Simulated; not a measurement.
# AlGa₂H (triplet): correlated methods under varied settings, part 2 of 2

Gaussian basis; the settings change from run to run.

## Step 7: CCSD(T) on ROHF/cc-pVDZ

File in.yaml:

```yaml
crystal:
  periodic: [false, false, false]
  atoms:
    - {symbol: Al, position_ang: [0.000000, 0.600508, 3.133510]}
    - {symbol: Ga, position_ang: [0.000000, -0.494389, 0.729194]}
    - {symbol: Ga, position_ang: [0.000000, 0.244191, -1.960839]}
    - {symbol: H, position_ang: [0.000000, 1.232139, 1.316644]}
basis:
  gaussian: {orbitals: cc-pVDZ}
magnetization: {spin_polarized: false, initial_magnetization: 2}
correlation: {method: ccsd_t, electrons: outside_noble_gas}
scf: {lower_state_search: off}
output: {forces: true}
```

The run is started by

```bash
$ dft run in.yaml --threads 1 --pin off --events-out ev --progress --plain --max-ram 2393MiB
```

The program printed:

```text
Functional definition: HF
  name "HF"
  cite "Fock, Z. Phys. 61, 126 (1930) doi:10.1007/BF01340294"
  parent pbe
  exchange = exact_x
  correlation = 0
these checks for a lower state are left out or cut short: starts, cluster_reference, orbital_swaps, neighbouring_geometries, increment
872 factors; integrals over basis functions are off by at most 1.1e-3 eV
mean field evaluation 1: about -111262.9386 eV, gradient 8.3e0 eV
mean field evaluation 2: about -111262.9433 eV, gradient 8.3e0 eV
mean field evaluation 4: about -111263.7391 eV, gradient 1.6e0 eV
mean field evaluation 8: about -111263.8081 eV, gradient 8.6e-3 eV
mean field -111263.80815543 eV, -4088.8695323943 hartree, gradient 2.2e-6 eV, S^2 2.000000; 0 other end points of the search recorded, 0 dependent functions left out
33 core orbitals not correlated: weight in the atoms' cores, before any rotation towards them, 0.999 or more for the frozen orbitals, at most 0.001 for the correlated occupied ones
reference -111263.80815543 eV, -4088.8695323943 hartree; 6, 4 occupied and 38, 40 virtual orbitals, 872 factors
second order -4.12873024 eV of doubles, -0.07387288 eV of singles
cycle   1  -4.93060499 eV  change   -7.2e-1 eV  update   1.0e-1
cycle   2  -5.25747694 eV  change   -3.3e-1 eV  update   4.3e-2
cycle   3  -5.30457735 eV  change   -4.7e-2 eV  update   1.9e-2
cycle   4  -5.30765628 eV  change   -3.1e-3 eV  update   9.7e-3
cycle   5  -5.30827961 eV  change   -6.2e-4 eV  update   5.2e-3
cycle   6  -5.30771169 eV  change    5.7e-4 eV  update   2.6e-3
cycle   7  -5.30780330 eV  change   -9.2e-5 eV  update   1.2e-3
cycle   8  -5.30823586 eV  change   -4.3e-4 eV  update   5.8e-4
cycle   9  -5.30823839 eV  change   -2.5e-6 eV  update   3.1e-4
cycle  10  -5.30816774 eV  change    7.1e-5 eV  update   1.5e-4
cycle  11  -5.30818902 eV  change   -2.1e-5 eV  update   7.7e-5
cycle  12  -5.30818819 eV  change    8.3e-7 eV  update   4.8e-5
cycle  13  -5.30821102 eV  change   -2.3e-5 eV  update   3.0e-5
cycle  14  -5.30820374 eV  change    7.3e-6 eV  update   1.8e-5
cycle  15  -5.30819480 eV  change    8.9e-6 eV  update   9.1e-6
cycle  16  -5.30819396 eV  change    8.4e-7 eV  update   4.2e-6
cycle  17  -5.30819467 eV  change   -7.1e-7 eV  update   2.3e-6
cycle  18  -5.30819586 eV  change   -1.2e-6 eV  update   1.1e-6
cycle  19  -5.30819609 eV  change   -2.2e-7 eV  update   5.6e-7
cycle  20  -5.30819596 eV  change    1.3e-7 eV  update   3.3e-7
cycle  21  -5.30819583 eV  change    1.3e-7 eV  update   2.0e-7
cycle  22  -5.30819580 eV  change    2.7e-8 eV  update   1.3e-7
perturbative correction -0.26748740 eV, -0.0098299807 hartree
the calculation of the forces begins
mean field evaluation 16: about -111263.8082 eV, gradient 2.2e-6 eV
Total energy: -111269.38383863 eV, -4089.0744349725 hartree
Atom 0 at     0.000000     0.600508     3.133510 Å, force    -0.000000     0.029102    -0.304255 eV/Å
Atom 1 at     0.000000    -0.494389     0.729194 Å, force    -0.000000    -0.004278    -0.380767 eV/Å
Atom 2 at     0.000000     0.244191    -1.960839 Å, force    -0.000000    -0.099082     0.475181 eV/Å
Atom 3 at     0.000000     1.232139     1.316644 Å, force    -0.000000     0.074259     0.209840 eV/Å
Dipole moment:     0.000000     0.117349    -0.369613 e Å
Checks for a lower state left out: starts, cluster_reference, orbital_swaps, neighbouring_geometries, increment
```

Wall time 13 s (1 thread of Arm Neoverse V1, shared host).

From the report: correlation -5.5757 eV; T1 0.036; largest double amplitude 0.07.

## Step 8: CASSCF(4,3)/STO-3G

Changes to in.yaml since step 7:

```diff
@@ -8,6 +8,5 @@
 basis:
-  gaussian: {orbitals: cc-pVDZ}
+  gaussian: {orbitals: STO-3G}
 magnetization: {spin_polarized: false, initial_magnetization: 2}
-correlation: {method: ccsd_t, electrons: outside_noble_gas}
-scf: {lower_state_search: off}
-output: {forces: true}
+hamiltonian: {pseudopotentials: {relativity: scalar}}
+correlation: {active_space: {window: {electrons: 4, orbitals: 3}}}
```

The command is unchanged.

The program printed:

```text
Functional definition: HF
  name "HF"
  cite "Fock, Z. Phys. 61, 126 (1930) doi:10.1007/BF01340294"
  parent pbe
  exchange = exact_x
  correlation = 0
452 factors; integrals over basis functions are off by at most 1.1e-4 eV
mean field evaluation 1: about -110771.9921 eV, gradient 1.1e1 eV
mean field evaluation 2: about -110772.0036 eV, gradient 1.1e1 eV
mean field evaluation 4: about -110775.1111 eV, gradient 9.8e0 eV
mean field evaluation 8: about -110776.9984 eV, gradient 1.7e1 eV
mean field evaluation 16: about -110780.8245 eV, gradient 1.2e-1 eV
mean field evaluation 32: about -110780.8281 eV, gradient 6.4e-3 eV
mean field evaluation 64: about -110779.6131 eV, gradient 6.3e-5 eV
mean field evaluation 96: about -110778.6118 eV, gradient 5.3e0 eV
mean field evaluation 128: about -110783.9033 eV, gradient 2.6e0 eV
mean field evaluation 160: about -110783.9956 eV, gradient 5.0e-2 eV
mean field evaluation 192: about -110779.8327 eV, gradient 4.3e-1 eV
mean field evaluation 224: about -110783.9885 eV, gradient 2.3e-2 eV
mean field evaluation 256: about -110783.9921 eV, gradient 2.4e-1 eV
mean field evaluation 288: about -110780.1913 eV, gradient 4.9e-2 eV
mean field evaluation 320: about -110779.0125 eV, gradient 4.4e0 eV
mean field evaluation 352: about -110776.9926 eV, gradient 1.7e1 eV
mean field -110783.99788512 eV, -4071.2368301875 hartree, gradient 1.8e-6 eV, S^2 2.000000; 23 other end points of the search recorded, 0 dependent functions left out
reference -110783.99788512 eV, -4071.2368301875 hartree; 39, 37 occupied and 7, 9 virtual orbitals, 452 factors
state -110783.99788512 eV, -4071.2368301875 hartree
Total energy: -110783.99788512 eV, -4071.2368301875 hartree
Relativity: scalar
```

Wall time 56 s (1 thread of Arm Neoverse V1, shared host).

From the report: 9 determinants; active occupations 2.00, 1.00, 1.00. With so small a space the active step adds no correlation: the energy is the mean field's.

## Step 9: All runs side by side

```
                                         level         correlated  functions   energy (eV)  time
                       BCCD(T) on ROHF/cc-pVDZ  outside noble gas         77  -111269.3845  16 s
                            MP2 on ROHF/STO-3G                all         46  -109977.7882  55 s
          BCCD(T)/cc-pVDZ (on r2SCAN orbitals)  outside noble gas         77  -111268.8236  71 s
CCSD(T) on UHF/cc-pVDZ (beside a point charge)  outside noble gas         77  -111269.5701  13 s
                        BCCD(T) on UHF/cc-pVDZ  outside noble gas         77  -111269.3885  72 s
                       CCSD(T) on ROHF/cc-pVDZ  outside noble gas         77  -111269.3838  13 s
           CASSCF(4,3)/STO-3G (relativity set)                            46  -110783.9979  56 s
```

## Step 10: Outcome

What follows sums up all 2 parts.

| quantity | value |
| --- | --- |
| runs | 7 |
| quickest | CCSD(T) on UHF/cc-pVDZ (beside a point charge), 13 s |
| slowest | BCCD(T) on UHF/cc-pVDZ, 72 s |

In words: Total energies in different bases, with other cores or another treatment of relativity can't be set against each other. «valence» and «outside noble gas» are the program's key words; the logs give how many orbitals each freezes, and for Ga to Kr the 3d shell needn't follow the word's plain sense. BCCD(T) on UHF/cc-pVDZ took 6 times as long as CCSD(T) on UHF/cc-pVDZ (beside a point charge); the jobs differ in more than the method.
